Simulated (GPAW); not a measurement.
CuAs2:

```
CELL_PARAMETERS angstrom
-2.13338 2.13338 3.03308
2.13338 -2.13338 3.03308
2.13338 2.13338 -3.03308
ATOMIC_POSITIONS crystal
As 0.25000 0.75000 0.50000
As 0.75000 0.25000 0.50000
Cu 0.00000 0.00000 0.00000
```

The cell comes from a database or a generator and needn't be the stable form of this composition.

Base run:

```yaml
Program: GPAW 26.7.0
Functional: RPBE
Potentials_or_basis: the program's PAW data sets (release 1.2.1) made for this functional
Cutoff: 600 eV
Basis: pw
k_mesh: 9 × 9 × 9
Occupations: gaussian, width 0.05 eV
Spin: no spin polarisation
```

Its results: band gap on the k mesh none (metal or under the smearing width); pressure 3.1 GPa.

Question: The run is repeated on the same cell with these changes: functional from RPBE to LDA. What comes out?

Answer: Band gap on the k mesh none (metal or under the smearing width); pressure -6.1 GPa.

LDA binds more tightly than RPBE, so the same cell stands under less pressure.

Caveats: with these Cu and Au data sets, volumes or pressures lay over 1.5 % or 2 GPa off other programs in two to four cells of ten.

Wall-clock times with 3 atoms in the input: LDA single point, 58 s; RPBE single point, 65 s. They ran on one thread of Arm Neoverse V1. Each time covers all that its run computed. The hosts were shared, so the times are rough.
